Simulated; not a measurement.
# GeB2I3: a trial structure relaxed, part 3 of 3

The task: take a trial cell of GeB2I3 to zero force and stress.

DFT PBE, scalar-relativistic, plane waves, PAW.

## 4. Changed: dr2_threshold 1.0e-05

input.yaml

```yaml
crystal:
  lattice:
    - [3.8068741559, 0.0, 0.0]
    - [0.0, 3.8068741559, 0.0]
    - [0.0, 0.0, 12.8329718076]
  atoms:
    - { symbol: Ge, position: [0.5, 0.5, 0.0] }
    - { symbol: B, position: [0.5, 0.5, 0.4374944646] }
    - { symbol: B, position: [0.5, 0.5, 0.5625055354] }
    - { symbol: I, position: [0.0, 0.0, 0.8578376253] }
    - { symbol: I, position: [0.0, 0.0, 0.1421623747] }
    - { symbol: I, position: [0.0, 0.0, 0.5] }
basis:
  ecutwfc: 420
kpoints:
  mp_grid: { grid: [10, 10, 4] }
hamiltonian:
  xc: pbe
scf:
  occupations: { method: gaussian, width: 0.1 }
  convergence: { dr2_threshold: 1.0e-05 }
output:
  forces: true
  eigenvalues: true
  stress: true
```

Launch:

```console
> dft run input.yaml --threads 1 --pin off --max-ram 2560MiB --backend cpu --events-out ev --progress --plain --runs-dir out
```

Output, cut to the lines that bear on the results:

```text
Warning: scf.convergence.dr2_threshold = 1e-5 eV is looser than this run's default, which is 1e-7 eV or tighter. The error in the forces grows as the threshold's square root, so leave the key out unless less accurate forces are enough
Warning: output.stress: scf.convergence.dr2_threshold = 1e-5 eV is looser than the 6e-10 eV advised for a printed stress (1e-10 eV for each atom of the cell: 6). What an SCF threshold leaves in a stress goes as its square root, and in the free energy as the threshold itself, and one [...]
Warning: RAYON_NUM_THREADS=1 ignored (pool sized by the plan → 1); use --threads N
[...]
Pseudopotentials: kind: paw
[...]
Free energy (F): -27138.829918 eV
[...]
E sigma→0 (E₀):  -27138.823620 eV
Entropy (-TS):   -0.012597 eV (-2.100 meV/atom)
Fermi energy:    5.193280 eV
[...]
--- Forces (eV/Å), atoms counted from 1 ---
  atom   1  Ge     0.00000000     0.00000000     0.00000000
  atom   2  B      0.00000000     0.00000000    -0.00621430
  atom   3  B      0.00000000     0.00000000     0.00621430
  atom   4  I      0.00000000     0.00000000    -0.00046187
  atom   5  I      0.00000000     0.00000000     0.00046187
  atom   6  I      0.00000000    -0.00000000     0.00000000
[...]
--- Stress (GPa, compression-positive) ---
       -0.001148       0.000000       0.000000
        0.000000      -0.001148       0.000000
        0.000000       0.000000       0.014446
  P = ⅓ Tr σ = 0.0040 GPa (0.040 kbar)
--- Band table (eV; the first three rows and the last of 63) ---
[...]
```

Run time: 23 s. Hardware: 1 thread of Arm Neoverse V2, shared host; peak memory 0.62 GiB.

| run | ending | energy change | pressure (GPa) | gap (eV) | force (eV/Å) | cycles | time |
| --- | --- | --- | --- | --- | --- | --- | --- |
| step 3 | converged | 0 | 0.0 | 0.00 | 0.00 | - | 8.2 min |
| variant | converged | 0.0 meV/atom | 0.0 | 0.00 | 0.01 | 6 | 23 s |

The changed convergence setting doesn't alter the result here (within 0.5 meV/atom).

## 5. Relaxation repeated from the relaxed cell

input.yaml

```yaml
crystal:
  lattice:
    - [3.8068741559, 0.0, 0.0]
    - [0.0, 3.8068741559, 0.0]
    - [0.0, 0.0, 12.8329718076]
  atoms:
    - { symbol: Ge, position: [0.5, 0.5, 0.0] }
    - { symbol: B, position: [0.5, 0.5, 0.4374944646] }
    - { symbol: B, position: [0.5, 0.5, 0.5625055354] }
    - { symbol: I, position: [0.0, 0.0, 0.8578376253] }
    - { symbol: I, position: [0.0, 0.0, 0.1421623747] }
    - { symbol: I, position: [0.0, 0.0, 0.5] }
basis:
  ecutwfc: 420
kpoints:
  mp_grid: { grid: [10, 10, 4] }
hamiltonian:
  xc: pbe
scf:
  occupations: { method: gaussian, width: 0.1 }
output:
  forces: true
  stress: true
  eigenvalues: true
  write_density: true
  write_potential: true
  elf: true
  volumetric_format: npy
relax:
  adjacent_minimum: "off"
  f_tol: 0.01
  max_steps: 80
  cell: { stress_tol: 0.05 }
```

Launch:

```console
> dft run input.yaml --threads 1 --pin off --max-ram 2560MiB --backend cpu --events-out ev --progress --plain --runs-dir out
```

Output, cut to the lines that bear on the results:

```text
Warning: RAYON_NUM_THREADS=1 ignored (pool sized by the plan → 1); use --threads N
[...]
Pseudopotentials: kind: paw
Pseudopotential: Ge, paw, valence charge 14, recommended cutoff 420 eV (normal), Ge.paw
Pseudopotential: B, paw, valence charge 3, recommended cutoff 420 eV (normal), B.paw
Pseudopotential: I, paw, valence charge 17, recommended cutoff 420 eV (normal), I.paw
Functional definition: PBE
[...]
Crystal: 6 atoms, lattice volume = 185.979 Å³
[...]
  cell:  # Å, volume = 185.9792 Å³
    - [3.8068741559, 0.0, 0.0]
    - [0.0, 3.8068741559, 0.0]
    - [0.0, 0.0, 12.8329718076]
  atoms:
    - { symbol: Ge, position: [0.5, 0.5, 0.0] }
    - { symbol: B, position: [0.5, 0.5, 0.43749446459999997] }
    - { symbol: B, position: [0.5, 0.5, 0.5625055354] }
    - { symbol: I, position: [0.0, 0.0, 0.8578376252999999] }
    - { symbol: I, position: [0.0, 0.0, 0.1421623747] }
    - { symbol: I, position: [0.0, 0.0, 0.5] }
```

Run time: 63 s. Hardware: 1 thread of Arm Neoverse V2, shared host; peak memory 0.65 GiB.

Relaxation path:

| step | E - E(step 1) (eV/cell) | largest force component (eV/Å) | pressure (GPa) | volume (Å³) |
| --- | --- | --- | --- | --- |
| 1 | 0.0000 | 0.0031 | 0.00 | 185.98 |
| 2 | 0.0000 | 0.0030 | 0.00 | 185.98 |

Step 1 is the start. Step 2 repeats the geometry before it on a plane-wave basis chosen anew for that cell, so its energy need not be comparable with the rows above.

|  | before | after | change |
| --- | --- | --- | --- |
| a (Å) | 3.807 | 3.807 | 0.0 % |
| b (Å) | 3.807 | 3.807 | 0.0 % |
| c (Å) | 12.833 | 12.833 | 0.0 % |
| volume (Å³/atom) | 31.00 | 31.00 | 0.0 % |
| shortest distance (Å) | 1.604 | 1.604 | 0.0 % |
| space group (0.01 Å) | P4/mmm | P4/mmm | same |

Forces and stress were held to the start's 16 operations: a distortion of lower symmetry was not tested.

Density in a lattice plane of the grid's cell (edges 3.81 and 12.83 Å, at 0.500 of the third edge), which holds Ge and B.

Ten even steps from ' ' (0.01 e/Å³) to '@' (56.22 e/Å³):
```
                
                
                
                
                
                
                
                
                
                
                
                
                
                
                
                
                
                
                
      ..@@..    
```
Columns run along the first of these edges and rows up along the second, over one cell in 8 and 20 even steps from the bottom left corner. Atoms in the plane (fractional): Ge at (0.50, 0.00), B at (0.50, 0.44), B at (0.50, 0.56).

ELF in the same plane.

Ten even steps from ' ' (0.00) to '@' (0.94):
```
  ..====--====..
    ..::--::..  
                
                
                
      ::==::    
  ..**@@@@@@**..
  ..##%%%%%%##..
  ..++==..==++..
  ..==@@@@@@==..
  ..++==..==++..
  ..##%%%%%%##..
  ..**@@@@@@**..
      ::==::    
                
                
                
    ..::--::..  
  ..====--====..
  ::==..  ..==::
```
Columns run along the first of these edges and rows up along the second, over one cell in 8 and 20 even steps from the bottom left corner. Atoms in the plane (fractional): Ge at (0.50, 0.00), B at (0.50, 0.44), B at (0.50, 0.56).

Both are smooth fields of the valence electrons: close to the nuclei they are not physical.

Maxima of ELF outside the ion cores: 0.97 beside B, off the lines to its neighbours, 0.9 Å from B; 0.94 on the B–B line, 0.7 Å from B; 0.82 beside I, off the lines to its neighbours, 1.3 Å from I.

## 6. Results

What follows sums up all 3 parts. Changes of volume or cell count from the first structure of part 1.

| quantity | value |
| --- | --- |
| symmetry at the end (tolerance 0.05 Å) | space group P4/mmm (No. 123) |
| conventional cell | a = 3.807 Å, b = 3.807 Å, c = 12.833 Å, α = 90.00°, β = 90.00°, γ = 90.00° |
| volume | 31.00 Å³/atom |
| energy over the elements | +1.12 eV/atom |
| gap on the mesh | none (metal) |

The space group P4/mmm (No. 123) is kept, and the volume per atom grows by 13.8 % from the first guess. With a positive formation energy it can't be a ground state. No finished test with a distortion of lower symmetry is shown, so the end may be a saddle point. The runs treat I without spin-orbit coupling. Spin polarisation is off in the runs that give these values; a magnetic solution could lie lower. Layers here are held mostly by dispersion, which this level lacks, so their spacing and the stiffness across them are unreliable there.
